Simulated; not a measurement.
# Ga²⁺ in [Ar] 3d10 4s1: an all-electron calculation

What are the levels of the gallium ion Ga2+, how large are its shells, and how does its energy divide?

Program: a radial shooting solver on a logarithmic mesh, Libxc functionals. Level of theory: Dirac Kohn-Sham, exchange-only PBE, spin-unpolarised, spherical densities, finite nucleus. These are calculated values, not measurements, unless marked.

**1. Starting point**

| Quantity | Value |
| --- | --- |
| element | gallium (Z = 31) |
| charge | +2 |
| electrons | 29 |
| configuration | [Ar] 3d10 4s1 |
| nuclear rms radius | 3.9973 fm |

The outer shells:

Ga²⁺
```
[Ar] core
3d [↑↓][↑↓][↑↓][↑↓][↑↓]
4s [↑ ]
```

**2. The run**

Input:

```text
Z 31
configuration [Ar] 3d10 4s1 4p0 5s0
relativity Dirac
functional pbe,
spin unpolarised
j_filling energy
nucleus finite rms 3.9973 fm
c 137.035999084
```

**Question.** What will this run give?

The runs gave:

| quantity | value |
| --- | --- |
| total energy | -1941.62148 hartree |
| exchange-correlation share of it | 3.79 % |
| −T/E | 1.0205 |
| highest occupied level | 4s1/2, -25.419 eV |
| most extended occupied level | 4s1/2, <r> = 2.10 bohr |
| radius at density 0.001 e/bohr³ | 3.32 bohr |
| maxima of the radial density | 3 |
| ionisation energy, NIST | 30.726 (exp.) eV |

The radial density shows 3 maxima for 4 occupied principal shells; where shells overlap, one shows as a shoulder or not at all. −T/E is 1.021: with relativity the kinetic term as defined here no longer equals −E. The top level binds by 25.419 eV, 83 % of the NIST ionisation energy of 30.726 eV; the potential of a semilocal functional falls off too fast, so its top eigenvalue is too shallow. Spin polarisation and multiplet splitting are left out.

**Sources of the measured values.**

From NIST: ionisation energy of Ga²⁺ 30.7258 eV.

Timing: the run behind this took 0.13 s (wall time) on one thread (processor not recorded).
